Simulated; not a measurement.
**ScPt: energies, forces and stress near the listed structure**

Aim: see how energy, forces, stress and gap of ScPt answer to random distortions, further strains and shifts, distortions that keep the symmetry, other functionals. Nothing is relaxed unless a step says so.

Computed with an electronic-structure code (DFT PBE, scalar-relativistic, plane waves, PAW, unless a step's input says otherwise).

1 further run of the same task is left out (set aside as unsound or not needed).

**1. The starting structure**

It takes space group Pm-3m (No. 221, cubic). The conventional cell has a = 3.270 Å, b = 3.270 Å, c = 3.270 Å, α = 90.00°, β = 90.00°, γ = 90.00°. Sc (site symmetry m-3m) is surrounded by 8 Pt at 2.83 Å. Pt (site symmetry m-3m) has 8 Sc at 2.83 Å as nearest neighbours.

Structure file:

```cif
data_structure
_symmetry_space_group_name_H-M 'P 1'
_symmetry_Int_Tables_number 1
_cell_length_a 3.2700
_cell_length_b 3.2700
_cell_length_c 3.2700
_cell_angle_alpha 90.000
_cell_angle_beta 90.000
_cell_angle_gamma 90.000
_cell_volume 34.97
loop_
_atom_site_label
_atom_site_type_symbol
_atom_site_fract_x
_atom_site_fract_y
_atom_site_fract_z
_atom_site_occupancy
Sc1 Sc 0.50000 0.50000 0.50000 1
Pt1 Pt 0.00000 0.00000 0.00000 1
```

The structure comes from the Crystallography Open Database.

**2. A random distortion, cell strained**

Against the listed cell: strain xx, yy, zz, yz, xz, xy = +3.2, +1.2, -0.4, -0.8, -2.0, -0.2 %; atoms moved by 0.10 Å root mean square, at most 0.10 Å.

Input file input.yaml:

```yaml
crystal:
  lattice:
    - [3.3745092, -0.0071286, -0.0654]
    - [-0.0071286, 3.3087822, -0.0270429]
    - [-0.0654, -0.0270429, 3.2557428]
  atoms:
    - { symbol: Sc, position: [0.4998654434, 0.5305565749, 0.501204893] }
    - { symbol: Pt, position: [0.0001345566, -0.0305565749, -0.001204893] }
basis:
  ecutwfc: 420
kpoints:
  mp_grid: { grid: [12, 12, 12] }
hamiltonian:
  xc: pbe
scf:
  occupations: { method: gaussian, width: 0.1 }
output:
  forces: true
  stress: true
  eigenvalues: true
```

Started as:

```sh
$ dft run input.yaml --threads 1 --pin off --max-ram 1331MiB --backend cpu --events-out ev --progress --plain --runs-dir out
```

The program printed, cut to the lines that bear on the results:

```text
Warning: RAYON_NUM_THREADS=1 ignored (pool sized by the plan → 1); use --threads N
[...]
Pseudopotentials: kind: paw
Pseudopotential: Sc, paw, valence charge 11, recommended cutoff 420 eV (normal), Sc.paw
Pseudopotential: Pt, paw, valence charge 18, recommended cutoff 420 eV (normal), Pt.paw
Functional definition: PBE
[...]
Crystal: 2 atoms, lattice volume = 36.335 Å³
Basis set: ecut = 420 eV, 727 PW (Γ), exchange–correlation on 48×48×48 points (8 copies of the dense FFT grid, shifted against one another)
Bands: 19, of which v1, the nominal top of the filled ones, is band 15 counted from 1 (14 counted from 0)
Symmetry: 1 space group operations
Space group: P1 (ITA 1), of the structure as read, at distance tolerance 3.3e-5 Å
k-points: 868 of 1728 (time reversal used)
[...]
SCF iter   1: F=—  HF=-14661.176132 eV  |F-HF|=—  |Δ(HF+E_count)|=         —  Δρ=3.25e-3  dr2=3.67e-3  ethr=1.77e-3  ⟨swp⟩=4.0  Hψ=64468  notcnv=0
[...]
SCF iter   6: F=-14661.176144 eV  HF=-14661.176144 eV  |F-HF|=1.75e-9  |Δ(HF+E_count)|=   2.83e-8  Δρ=4.22e-6  dr2=4.99e-9  ethr=3.45e-10  ⟨swp⟩=4.9  Hψ=54422  notcnv=0
[...]
SCF converged after 6 iterations
Free energy (F): -14661.176144 eV
[...]
E sigma→0 (E₀):  -14661.172590 eV
Entropy (-TS):   -0.007109 eV (-3.554 meV/atom)
Fermi energy:    16.390088 eV
[...]
--- Forces (eV/Å), atoms counted from 1 ---
  atom   1  Sc    -0.02013883    -0.65134978    -0.06625402
  atom   2  Pt     0.02015848     0.65128820     0.06626832
[...]
--- Stress (GPa, compression-positive) ---
        0.084733       0.322336       2.227073
        0.322336       0.458651       0.912274
        2.227073       0.912274       1.636253
  P = ⅓ Tr σ = 0.7265 GPa (7.265 kbar)
--- Band table (eV; the first three rows and the last of 868) ---
  k-point 0: bands = ["-82.1199", "-36.3553", "-36.3206", "-36.3140", "-33.4735", "-12.0157", "-12.0120", "-11.9872", "8.5496", "11.3770", "11.4826", "13.5063", "13.6248", "13.8569", "17.5785", "17.9612", "19.5507", "19.7310", "19.8293"]
[...]
```

It took 28 s on 1 thread of an x86-64 CPU, shared host; peak memory 0.97 GiB.

**3. Another functional, on a distorted cell: PBEsol**

The change: strain xx, yy, zz, yz, xz, xy = +0.8, +0.8, +0.8, +0.0, +0.0, +0.0 %.

Input file input.yaml:

```yaml
crystal:
  lattice:
    - [3.2948193, 0.0, 0.0]
    - [0.0, 3.2948193, 0.0]
    - [0.0, 0.0, 3.2948193]
  atoms:
    - { symbol: Sc, position: [0.5, 0.5, 0.5] }
    - { symbol: Pt, position: [0.0, 0.0, 0.0] }
basis:
  ecutwfc: 420
kpoints:
  mp_grid: { grid: [14, 14, 14] }
hamiltonian:
  xc: pbesol
scf:
  occupations: { method: gaussian, width: 0.1 }
output:
  forces: true
  stress: true
  eigenvalues: true
  populations: true
```

Started as:

```sh
$ dft run input.yaml --threads 1 --pin off --max-ram 1331MiB --backend cpu --events-out ev --progress --plain --runs-dir out
```

The program printed, cut to the lines that bear on the results:

```text
Warning: RAYON_NUM_THREADS=1 ignored (pool sized by the plan → 1); use --threads N
[...]
[... 3 set-up lines as earlier in the session ...]
Functional definition: PBEsol
[...]
Crystal: 2 atoms, lattice volume = 35.768 Å³
Basis set: ecut = 420 eV, 739 PW (Γ), exchange–correlation on 48×48×48 points (8 copies of the dense FFT grid, shifted against one another)
Bands: 19, of which v1, the nominal top of the filled ones, is band 15 counted from 1 (14 counted from 0)
Symmetry: 48 space group operations
Space group: Pm-3m (ITA 221), of the structure as read, at distance tolerance 3.3e-5 Å
k-points: 120 of 2744
[...]
SCF iter   1: F=—  HF=-14497.597115 eV  |F-HF|=—  |Δ(HF+E_count)|=         —  Δρ=7.23e-3  dr2=2.12e-2  ethr=1.77e-3  ⟨swp⟩=4.2  Hψ=8915  notcnv=0
[...]
SCF converged after 6 iterations
Free energy (F): -14497.591823 eV
[...]
E sigma→0 (E₀):  -14497.589211 eV
Entropy (-TS):   -0.005224 eV (-2.612 meV/atom)
Fermi energy:    16.550568 eV
[...]
--- Forces (eV/Å), atoms counted from 1 ---
  atom   1  Sc    -0.00000000    -0.00000000    -0.00000000
  atom   2  Pt    -0.00000000    -0.00000000     0.00000000
[...]
--- Stress (GPa, compression-positive) ---
       -4.523521       0.000000       0.000000
        0.000000      -4.523521       0.000000
        0.000000       0.000000      -4.523521
  P = ⅓ Tr σ = -4.5235 GPa (-45.235 kbar)
--- Band table (eV; the first three rows and the last of 120) ---
  k-point 0: bands = ["-82.0252", "-36.1892", "-36.1892", "-36.1892", "-33.0766", "-11.6942", "-11.6942", "-11.6942", "8.5730", "11.4997", "11.4997", "13.8146", "13.8146", "13.8146", "18.0191", "18.0191", "19.9776", "19.9776", "19.9776"]
[...]
--- Löwdin populations: 2 sites ---
  site symbol       q [e]
     0     Sc     10.6874
     1     Pt     18.0681
  spilling = 0.008433 (of n_electrons = 29.000000)
```

Run time: 3.2 s. Hardware: 1 thread of an x86-64 CPU, shared host; peak memory 0.49 GiB.

Site by site:

| atom | Löwdin electrons |
| --- | --- |
| Sc1 | 10.69 |
| Pt2 | 18.07 |

The Löwdin counts miss 0.24 of the 29 electrons, which the atomic orbitals do not span, so they are no charges.

**4. A change within the space group**

Against the listed cell: strain xx, yy, zz, yz, xz, xy = +0.1, +0.1, +0.1, +0.0, +0.0, +0.0 %.

Edit input.yaml of step 3 so:

```diff
@@ -2,5 +2,5 @@
   lattice:
-    - [3.2948193, 0.0, 0.0]
-    - [0.0, 3.2948193, 0.0]
-    - [0.0, 0.0, 3.2948193]
+    - [3.2746434, 0.0, 0.0]
+    - [0.0, 3.2746434, 0.0]
+    - [0.0, 0.0, 3.2746434]
   atoms:
@@ -13,3 +13,3 @@
 hamiltonian:
-  xc: pbesol
+  xc: pbe
 scf:
```

Started as:

```sh
$ dft run input.yaml --threads 1 --pin off --max-ram 1331MiB --backend cpu --events-out ev --progress --plain --runs-dir out
```

The program printed, cut to the lines that bear on the results:

```text
Warning: RAYON_NUM_THREADS=1 ignored (pool sized by the plan → 1); use --threads N
[...]
[... 4 set-up lines as earlier in the session ...]
[...]
Crystal: 2 atoms, lattice volume = 35.115 Å³
Basis set: ecut = 420 eV, 691 PW (Γ), exchange–correlation on 48×48×48 points (8 copies of the dense FFT grid, shifted against one another)
Bands: 19, of which v1, the nominal top of the filled ones, is band 15 counted from 1 (14 counted from 0)
[... 2 set-up lines as earlier in the session ...]
k-points: 120 of 2744
[...]
SCF iter   1: F=—  HF=-14661.252232 eV  |F-HF|=—  |Δ(HF+E_count)|=         —  Δρ=3.42e-3  dr2=4.50e-3  ethr=1.77e-3  ⟨swp⟩=4.2  Hψ=8927  notcnv=0
[...]
SCF converged after 6 iterations
Free energy (F): -14661.252221 eV
[...]
E sigma→0 (E₀):  -14661.249618 eV
Entropy (-TS):   -0.005206 eV (-2.603 meV/atom)
Fermi energy:    17.103987 eV
[...]
--- Forces (eV/Å), atoms counted from 1 ---
  atom   1  Sc     0.00000000     0.00000000     0.00000000
  atom   2  Pt    -0.00000000     0.00000000    -0.00000000
[...]
--- Stress (GPa, compression-positive) ---
        3.826645       0.000000       0.000000
        0.000000       3.826645       0.000000
        0.000000       0.000000       3.826645
  P = ⅓ Tr σ = 3.8266 GPa (38.266 kbar)
--- Band table (eV; the first three rows and the last of 120) ---
  k-point 0: bands = ["-81.4865", "-35.6963", "-35.6963", "-35.6963", "-32.7289", "-11.2535", "-11.2535", "-11.2535", "9.0465", "11.9263", "11.9263", "14.2994", "14.2994", "14.2994", "18.5842", "18.5842", "20.5565", "20.5565", "20.5565"]
[...]
--- Löwdin populations: 2 sites ---
  site symbol       q [e]
     0     Sc     10.7012
     1     Pt     18.0614
  spilling = 0.008185 (of n_electrons = 29.000000)
```

It took 3.5 s on 1 thread of an x86-64 CPU, shared host; peak memory 0.49 GiB.

Site by site:

| atom | Löwdin electrons |
| --- | --- |
| Sc1 | 10.70 |
| Pt2 | 18.06 |

The Löwdin counts miss 0.24 of the 29 electrons, which the atomic orbitals do not span, so they are no charges.

**5. A distortion of lower symmetry**

The change: strain xx, yy, zz, yz, xz, xy = +0.3, +6.8, +4.8, +2.8, +1.8, +4.0 %; atoms moved by 0.25 Å root mean square, at most 0.25 Å.

Input file input.yaml:

```yaml
crystal:
  lattice:
    - [3.2789271, 0.1308, 0.0603969]
    - [0.1308, 3.4918695, 0.0901212]
    - [0.0603969, 0.0901212, 3.4267638]
  atoms:
    - { symbol: Sc, position: [0.4712140673, 0.5658379205, 0.5261070336] }
    - { symbol: Pt, position: [0.0287859327, -0.0658379205, -0.0261070336] }
basis:
  ecutwfc: 420
kpoints:
  mp_grid: { grid: [12, 10, 10] }
hamiltonian:
  xc: pbe
scf:
  occupations: { method: gaussian, width: 0.1 }
output:
  forces: true
  stress: true
  eigenvalues: true
```

Started as:

```sh
$ dft run input.yaml --threads 1 --pin off --max-ram 1331MiB --backend cpu --events-out ev --progress --plain --runs-dir out
```

The program printed, cut to the lines that bear on the results:

```text
Warning: RAYON_NUM_THREADS=1 ignored (pool sized by the plan → 1); use --threads N
[...]
[... 4 set-up lines as earlier in the session ...]
[...]
Crystal: 2 atoms, lattice volume = 39.138 Å³
Basis set: ecut = 420 eV, 775 PW (Γ), exchange–correlation on 48×48×48 points (8 copies of the dense FFT grid, shifted against one another)
Bands: 19, of which v1, the nominal top of the filled ones, is band 15 counted from 1 (14 counted from 0)
[... 1 set-up line as earlier in the session ...]
Space group: P1 (ITA 1), of the structure as read, at distance tolerance 3.4e-5 Å
k-points: 604 of 1200 (time reversal used)
[...]
SCF iter   1: F=—  HF=-14660.729603 eV  |F-HF|=—  |Δ(HF+E_count)|=         —  Δρ=3.13e-3  dr2=2.56e-3  ethr=1.77e-3  ⟨swp⟩=4.0  Hψ=44839  notcnv=0
[...]
SCF iter   6: F=-14660.730079 eV  HF=-14660.730079 eV  |F-HF|=4.80e-10  |Δ(HF+E_count)|=   3.57e-9  Δρ=4.57e-6  dr2=7.55e-9  ethr=3.45e-10  ⟨swp⟩=4.9  Hψ=37568  notcnv=0
[...]
SCF converged after 6 iterations
Free energy (F): -14660.730079 eV
[...]
E sigma→0 (E₀):  -14660.726261 eV
Entropy (-TS):   -0.007635 eV (-3.817 meV/atom)
Fermi energy:    14.930240 eV
[...]
--- Forces (eV/Å), atoms counted from 1 ---
  atom   1  Sc     1.14620178    -1.51347473    -0.64056845
  atom   2  Pt    -1.14622071     1.51346363     0.64055020
[...]
--- Stress (GPa, compression-positive) ---
        1.971345      -6.142705      -3.770237
       -6.142704      -1.666147       2.808810
       -3.770237       2.808811       2.253255
  P = ⅓ Tr σ = 0.8528 GPa (8.528 kbar)
--- Band table (eV; the first three rows and the last of 604) ---
  k-point 0: bands = ["-83.5073", "-37.8094", "-37.7261", "-37.6662", "-34.8198", "-13.4380", "-13.3947", "-13.3573", "7.5730", "10.0836", "10.4847", "11.7770", "12.3208", "12.4908", "15.6731", "16.4435", "17.6389", "17.9675", "18.6239"]
[...]
```

It took 16 s on 1 thread of an x86-64 CPU, shared host; peak memory 0.83 GiB.

Sizes of the forces (eV/Å): Sc1 2.00, Pt2 2.00.

[end of part 1 of 2]
